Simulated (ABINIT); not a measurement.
# AgAu (P1) in ABINIT: tuning mixer

Aim: find the choice of mixer that runs AgAu fastest, at PBE. This setting moves, with any that are tied to it; all else stays.

All numbers are computed with ABINIT 10.8.3 (patched build); they aren't measurements. Logs are shortened: lines on timing, memory, paths and dates and some standing lists are left out, and cuts for length are marked. The log counts tension as positive stress, the text compression.

### 1 The cell of the first run

The typed cell holds 2 atoms: a = 2.935 Å, b = 2.935 Å, c = 4.697 Å, α = 90.00°, β = 90.00°, γ = 120.00°.

The cell comes from a database or a generator and needn't be the stable form of this composition.

The cell isn't the ideal one: atoms moved at random, drawn with an rms of 0.05 Å.

### 2 With mixer iscf 7

Contents of run.abi:

```
pp_dirpath "./"
pseudos "Au.upf, Ag.upf"

acell 5.5466609953 5.5466609954 8.8758641779
rprim
     1.0000000000     0.0000000000     0.0000000000
    -0.5000000000     0.8660254038     0.0000000000
     0.0000000000     0.0000000000     1.0000000000
ntypat 2
znucl 79 47
natom 2
typat 1 2
xred
     0.6610280000     0.3176970000    -0.0027060000
     0.0203060000     0.0157630000     0.5035370000
chkprim 0
chksymtnons 0
tolsym 1.0e-6

ecut 41.0

kptopt 1
ngkpt 5 5 3
nshiftk 1
shiftk 0.0 0.0 0.0

ixc 11

nband 23
occopt 4
tsmear 0.00183747

nstep 80
tolvrs 1.0e-10
iscf 7

iomode 3
prtwf 0
prtden 0
prteig 0
prtebands 0
enunit 2
prtvol 2
```

Potentials or basis: PseudoDojo NC SR PBE v0.4 stringent.

Started as:

```bash
$ mpirun --bind-to none -np 16 abinit run.abi > log 2>&1
```

Run time: 15 s. Hardware: 16 MPI ranks of Arm Neoverse N1, host not shared; peak memory 1.1 GiB.

Results (log left out):

```
Free energy                                           : -8251.2061 eV
Pressure                                              : 1.8 GPa
Largest force                                         : 0.223 eV/Å
Band gap on the k mesh                                : none (metal or under the smearing width)
Valence electrons inside the program's atomic spheres : Au 15.58; Ag 16.34
```

### 3 With mixer iscf 17

run.abi: that of step 2 with these lines changed.

```diff
@@ -34,3 +34,3 @@
 tolvrs 1.0e-10
-iscf 7
+iscf 17
```

Potentials or basis: PseudoDojo NC SR PBE v0.4 stringent.

Started as:

```bash
$ mpirun --bind-to none -np 16 abinit run.abi > log 2>&1
```

Run time: 14 s. Hardware: 16 MPI ranks of Arm Neoverse N1, host not shared; peak memory 1.1 GiB.

Results (log left out):

```yaml
Free_energy: -8251.2061 eV
Pressure: 1.8 GPa
Largest_force: 0.223 eV/Å
Band_gap_on_the_k_mesh: none (metal or under the smearing width)
Valence_electrons_inside_the_program's_atomic_spheres: Au 15.58; Ag 16.34
```

### 4 With mixer iscf 7, npulayit 3

run.abi: that of step 3 with these lines changed.

```diff
@@ -34,3 +34,4 @@
 tolvrs 1.0e-10
-iscf 17
+iscf 7
+npulayit 3
```

Started as:

```bash
$ mpirun --bind-to none -np 16 abinit run.abi > log 2>&1
```

Run time: 15 s. Hardware: 16 MPI ranks of Arm Neoverse N1, host not shared; peak memory 1.1 GiB.

It converged, with:

- Free energy: -8251.2061 eV
- Pressure: 1.8 GPa
- Largest force: 0.223 eV/Å
- Band gap on the k mesh: none (metal or under the smearing width)
- Valence electrons inside the program's atomic spheres: Au 15.58; Ag 16.34

### 5 With mixer iscf 17, npulayit 3

run.abi: that of step 4 with these lines changed.

```diff
@@ -34,3 +34,3 @@
 tolvrs 1.0e-10
-iscf 7
+iscf 17
 npulayit 3
```

Started as:

```bash
$ mpirun --bind-to none -np 16 abinit run.abi > log 2>&1
```

Wall time 15 s (16 MPI ranks of Arm Neoverse N1, host not shared); peak memory 1.1 GiB.

Results (log left out):

```yaml
Free_energy: -8251.2061 eV
Pressure: 1.8 GPa
Largest_force: 0.223 eV/Å
Band_gap_on_the_k_mesh: none (metal or under the smearing width)
Valence_electrons_inside_the_program's_atomic_spheres: Au 15.58; Ag 16.34
```

### 6 With mixer iscf 7, npulayit 15

run.abi: that of step 5 with these lines changed.

```diff
@@ -34,4 +34,4 @@
 tolvrs 1.0e-10
-iscf 17
-npulayit 3
+iscf 7
+npulayit 15
```

Potentials or basis: PseudoDojo NC SR PBE v0.4 stringent.

Started as:

```bash
$ mpirun --bind-to none -np 16 abinit run.abi > log 2>&1
```

Run time: 15 s. Hardware: 16 MPI ranks of Arm Neoverse N1, host not shared; peak memory 1.1 GiB.

Results (log left out):

* Free energy: -8251.2061 eV
* Pressure: 1.8 GPa
* Largest force: 0.223 eV/Å
* Band gap on the k mesh: none (metal or under the smearing width)
* Valence electrons inside the program's atomic spheres: Au 15.58; Ag 16.34

### 7 With mixer iscf 17, npulayit 15

run.abi: that of step 6 with these lines changed.

```diff
@@ -34,3 +34,3 @@
 tolvrs 1.0e-10
-iscf 7
+iscf 17
 npulayit 15
```

Started as:

```bash
$ mpirun --bind-to none -np 16 abinit run.abi > log 2>&1
```

Run time: 14 s. Hardware: 16 MPI ranks of Arm Neoverse N1, host not shared; peak memory 1.1 GiB.

The run converged. Its results:

* Free energy: -8251.2061 eV
* Pressure: 1.8 GPa
* Largest force: 0.223 eV/Å
* Band gap on the k mesh: none (metal or under the smearing width)
* Valence electrons inside the program's atomic spheres: Au 15.58; Ag 16.34

### 8 With mixer iscf 3

run.abi: that of step 7 with these lines changed.

```diff
@@ -34,4 +34,3 @@
 tolvrs 1.0e-10
-iscf 17
-npulayit 15
+iscf 3
```

Started as:

```bash
$ mpirun --bind-to none -np 16 abinit run.abi > log 2>&1
```

It took 21 s on 16 MPI ranks of Arm Neoverse N1, host not shared; peak memory 1.1 GiB.

Results (log left out):

```
Free energy                                           : -8251.2061 eV
Pressure                                              : 1.8 GPa
Largest force                                         : 0.223 eV/Å
Band gap on the k mesh                                : none (metal or under the smearing width)
Valence electrons inside the program's atomic spheres : Au 15.58; Ag 16.34
```

### 9 With mixer iscf 4

run.abi: that of step 8 with these lines changed.

```diff
@@ -34,3 +34,3 @@
 tolvrs 1.0e-10
-iscf 3
+iscf 4
```

Potentials or basis: PseudoDojo NC SR PBE v0.4 stringent.

Started as:

```bash
$ mpirun --bind-to none -np 16 abinit run.abi > log 2>&1
```

Wall time 15 s (16 MPI ranks of Arm Neoverse N1, host not shared); peak memory 1.1 GiB.

It converged, with:

```
Free energy                                           : -8251.2061 eV
Pressure                                              : 1.8 GPa
Largest force                                         : 0.223 eV/Å
Band gap on the k mesh                                : none (metal or under the smearing width)
Valence electrons inside the program's atomic spheres : Au 15.58; Ag 16.34
```

### 10 With mixer iscf 13

run.abi: that of step 9 with these lines changed.

```diff
@@ -34,3 +34,3 @@
 tolvrs 1.0e-10
-iscf 4
+iscf 13
```

Started as:

```bash
$ mpirun --bind-to none -np 16 abinit run.abi > log 2>&1
```

Wall time 20 s (16 MPI ranks of Arm Neoverse N1, host not shared); peak memory 1.1 GiB.

It converged, with:

```
Free energy                                           : -8251.2061 eV
Pressure                                              : 1.8 GPa
Largest force                                         : 0.223 eV/Å
Band gap on the k mesh                                : none (metal or under the smearing width)
Valence electrons inside the program's atomic spheres : Au 15.58; Ag 16.34
```

### 11 With mixer iscf 14

run.abi: that of step 10 with these lines changed.

```diff
@@ -34,3 +34,3 @@
 tolvrs 1.0e-10
-iscf 13
+iscf 14
```

Potentials or basis: PseudoDojo NC SR PBE v0.4 stringent.

Started as:

```bash
$ mpirun --bind-to none -np 16 abinit run.abi > log 2>&1
```

run.abo:

```text
.Version 10.8.3 of ABINIT
 Symmetries : space group P1 (#  1); Bravais aP (primitive triclinic)
================================================================================
 Values of the parameters that define the memory need of the present run
     intxc =       0    ionmov =       0      iscf =      14    lmnmax =       7
     lnmax =       7     mgfft =      54  mpssoang =       4    mqgrid =    3001
     natom =       2  nloc_mem =       1    nspden =       1   nspinor =       1
    nsppol =       1      nsym =       1    n1xccc =    2501    ntypat =       2
    occopt =       4   xclevel =       2
       mpw =        2979          nfft =       55296          nkpt =          38
================================================================================
================================================================================

--------------------------------------------------------------------------------
------------- Echo of variables that govern the present computation ------------
--------------------------------------------------------------------------------
 -outvars: echo values of preprocessed input variables --------
            acell      5.5466609953E+00  5.5466609954E+00  8.8758641779E+00 Bohr
              amu      1.96966540E+02  1.07868200E+02
          chkprim           0
      chksymtnons           0
             ecut      4.10000000E+01 Hartree
           enunit           2
             iscf          14
              ixc          11
         kptrlatt        5    0    0      0    5    0      0    0    3
          kptrlen      2.66275925E+01
            natom           2
            nband          23
            ngfft          32      32      54
             nkpt          38
            nstep          80
             nsym           1
           ntypat           2
           occopt           4
           prtden           0
        prtebands           0
           prteig           0
           prtvol           2
            prtwf           0
            rprim      1.0000000000E+00  0.0000000000E+00  0.0000000000E+00
                      -5.0000000000E-01  8.6602540380E-01  0.0000000000E+00
                       0.0000000000E+00  0.0000000000E+00  1.0000000000E+00
          spgroup           1
           tolsym      1.00000000E-06
           tolvrs      1.00000000E-10
           tsmear      1.83747000E-03 Hartree
            typat      1  2
           xangst      1.4739804922E+00  8.0756316486E-01 -1.2709825057E-02
                       3.6467977338E-02  4.0068424214E-02  2.3650654766E+00
            xcart      2.7854194453E+00  1.5260732109E+00 -2.4018088465E-02
                       6.8914489535E-02  7.5718348062E-02  4.4693260205E+00
             xred      6.6102800000E-01  3.1769700000E-01 -2.7060000000E-03
                       2.0306000000E-02  1.5763000000E-02  5.0353700000E-01
            znucl       79.00000   47.00000

[... 595 lines left out ...]
 -93.98463  -80.40906  -45.35943  -45.31448  -45.26777  -43.88537  -43.87118  -43.85035
   3.85049    5.55108    6.48315    6.80903    7.04369    7.29374    7.44631    7.68260
   7.77344    8.01250    9.03449   13.77270   15.18906   22.28880   25.41849
 kpt#   3, nband= 23, wtk=  0.02667, kpt=  0.4000  0.0000  0.0000 (reduced coord)
 -93.98126  -80.40398  -45.39011  -45.34781  -45.28740  -43.94299  -43.86755  -43.86501
   5.13811    5.45271    5.75861    6.88089    7.22984    7.25506    7.46207    8.36124
   9.14387    9.35385    9.81647   15.21519   16.75656   17.77869   22.06102
 kpt#   4, nband= 23, wtk=  0.02667, kpt=  0.0000  0.2000  0.0000 (reduced coord)
 -93.98463  -80.40907  -45.35977  -45.30399  -45.27822  -43.87783  -43.87083  -43.85779
   3.82907    5.49319    6.56424    6.81868    7.09813    7.15466    7.43426    7.61235
   7.87599    8.03130    9.14965   13.65773   15.19338   22.37325   25.35893
 kpt#   5, nband= 23, wtk=  0.02667, kpt=  0.2000  0.2000  0.0000 (reduced coord)
[... 120 lines left out ...]
 -93.98463  -80.40907  -45.35736  -45.30954  -45.27289  -43.88140  -43.87359  -43.85418
   4.46286    5.79386    6.35614    6.60566    6.74536    7.19511    7.38355    7.46921
   8.22341    8.35843    8.85830   10.37608   20.25161   23.20070   25.28760
 kpt#  36, nband= 23, wtk=  0.02667, kpt=  0.4000 -0.2000  0.3333 (reduced coord)
 -93.98190  -80.40496  -45.36418  -45.35022  -45.29607  -43.92159  -43.87183  -43.86807
   5.40577    5.72995    6.27139    6.58448    6.94034    7.00991    7.31640    8.10893
   8.57695    8.98955    9.91287   12.23287   19.13176   20.62989   21.84292
 kpt#  37, nband= 23, wtk=  0.02667, kpt= -0.4000 -0.2000  0.3333 (reduced coord)
 -93.98021  -80.40241  -45.38839  -45.34582  -45.31965  -43.93967  -43.88943  -43.86473
   5.36881    5.88730    6.00340    6.56008    6.69530    7.56668    8.01198    8.19809
   8.82133    9.13312   13.30200   13.77058   15.89769   17.45054   18.99941
 kpt#  38, nband= 23, wtk=  0.02667, kpt= -0.2000 -0.2000  0.3333 (reduced coord)
 -93.98190  -80.40496  -45.35986  -45.35014  -45.30026  -43.91863  -43.87484  -43.86815
   5.42861    5.76139    6.27286    6.51780    6.94013    7.05071    7.28666    8.12980
   8.55959    8.98677    9.92930   12.17233   19.18427   20.59246   21.77781
 Total charge density [el/Bohr^3]
)     Maximum=    2.1493E+00  at reduced coord.    0.9688    0.9688    0.5741
)Next maximum=    2.1492E+00  at reduced coord.    0.0000    0.0938    0.5556
)     Minimum=    1.3210E-02  at reduced coord.    0.3438    0.6563    0.2778
)Next minimum=    1.3232E-02  at reduced coord.    0.3438    0.6875    0.2778
   Integrated=    3.8000E+01

--- !EnergyTerms
iteration_state     : {dtset: 1, }
comment             : Components of total free energy in Hartree
kinetic             :  9.55244421189487E+01
hartree             :  6.27688313550201E+01
xc                  : -4.92249401342505E+01
Ewald energy        : -2.12372030431901E+02
psp_core            :  9.60773026621050E+00
local_psp           : -2.10150289148620E+02
non_local_psp       :  6.20071895988952E-01
internal            : -3.03226184078603E+02
'-kT*entropy'       : -4.47364192026670E-05
total_energy        : -3.03226228815023E+02
...

--- !EnergyTermsDC
iteration_state     : {dtset: 1, }
comment             : '"Double-counting" decomposition of free energy'
band_energy         : -2.65650918856171E+01
Ewald energy        : -2.12372030431901E+02
psp_core            :  9.60773026621050E+00
xc_dc               : -7.38967963026593E+01
internal            : -3.03226188353966E+02
'-kT*entropy'       : -4.47364192026670E-05
total_energy_dc     : -3.03226233090386E+02
...

 Cartesian components of stress tensor (hartree/bohr^3)
  sigma(1 1)= -5.56109531E-06  sigma(3 2)= -4.99918167E-06
  sigma(2 2)=  8.97358831E-06  sigma(3 1)= -1.92846914E-06
  sigma(3 3)= -1.91527670E-04  sigma(2 1)=  4.35605475E-06

-Cartesian components of stress tensor (GPa)         [Pressure=  1.8448E+00 GPa]
- sigma(1 1)= -1.63613073E-01  sigma(3 2)= -1.47081003E-01
- sigma(2 2)=  2.64012083E-01  sigma(3 1)= -5.67375211E-02
- sigma(3 3)= -5.63493859E+00  sigma(2 1)=  1.28159555E-01

== END DATASET(S) ==============================================================
================================================================================

 -outvars: echo values of variables after computation  --------
            acell      5.5466609953E+00  5.5466609954E+00  8.8758641779E+00 Bohr
           etotal     -3.0322623309E+02
            fcart      4.1147217204E-04  1.1117738070E-03  4.1805878454E-03
                      -4.1147217204E-04 -1.1117738070E-03 -4.1805878454E-03
            rprim      1.0000000000E+00  0.0000000000E+00  0.0000000000E+00
                      -5.0000000000E-01  8.6602540380E-01  0.0000000000E+00
                       0.0000000000E+00  0.0000000000E+00  1.0000000000E+00
           strten     -5.5610953100E-06  8.9735883066E-06 -1.9152766993E-04
                      -4.9991816662E-06 -1.9284691448E-06  4.3560547514E-06
           xangst      1.4739804922E+00  8.0756316486E-01 -1.2709825057E-02
                       3.6467977338E-02  4.0068424214E-02  2.3650654766E+00
             xred      6.6102800000E-01  3.1769700000E-01 -2.7060000000E-03
                       2.0306000000E-02  1.5763000000E-02  5.0353700000E-01
 Calculation completed.
```

It took 15 s on 16 MPI ranks of Arm Neoverse N1, host not shared; peak memory 1.1 GiB.

What came out:

- Free energy: -8251.2061 eV
- Pressure: 1.8 GPa
- Largest force: 0.223 eV/Å
- Band gap on the k mesh: none (metal or under the smearing width)
- Valence electrons inside the program's atomic spheres: Au 15.58; Ag 16.34

### 12 With mixer iscf 2

run.abi: that of step 11 with these lines changed.

```diff
@@ -34,3 +34,3 @@
 tolvrs 1.0e-10
-iscf 14
+iscf 2
```

Potentials or basis: PseudoDojo NC SR PBE v0.4 stringent.

Started as:

```bash
$ mpirun --bind-to none -np 16 abinit run.abi > log 2>&1
```

It took 74 s on 16 MPI ranks of Arm Neoverse N1, host not shared; peak memory 1.1 GiB.

No converged result was reached.

### 13 With mixer iscf 12

run.abi: that of step 12 with these lines changed.

```diff
@@ -34,3 +34,3 @@
 tolvrs 1.0e-10
-iscf 2
+iscf 12
```

Started as:

```bash
$ mpirun --bind-to none -np 16 abinit run.abi > log 2>&1
```

Wall time 75 s (16 MPI ranks of Arm Neoverse N1, host not shared); peak memory 1.1 GiB.

The run did not converge.

### 14 The series at a glance

```
               mixer  energy less the last converged row (meV/atom)  SCF cycles  wall time (s)
              iscf 7                                           0.00          11             15
             iscf 17                                           0.00          10             14
  iscf 7, npulayit 3                                           0.00          12             15
 iscf 17, npulayit 3                                           0.00          12             15
 iscf 7, npulayit 15                                           0.00          11             15
iscf 17, npulayit 15                                           0.00          10             14
              iscf 3                                           0.00          19             21
              iscf 4                                           0.00          12             15
             iscf 13                                           0.00          18             20
             iscf 14                                           0.00          12             15
              iscf 2                                  not converged           -              -
             iscf 12                                  not converged           -              -
```

Fastest here: iscf 17 (14 s), level within noise with iscf 7, iscf 7, npulayit 3, iscf 17, npulayit 3, iscf 7, npulayit 15, iscf 17, npulayit 15, iscf 4, iscf 14; slowest of those that converged: iscf 3 (21 s). These are single runs, one after another on one machine, so differences under about a fifth mean little.

Caveats: all runs use coarse meshes.
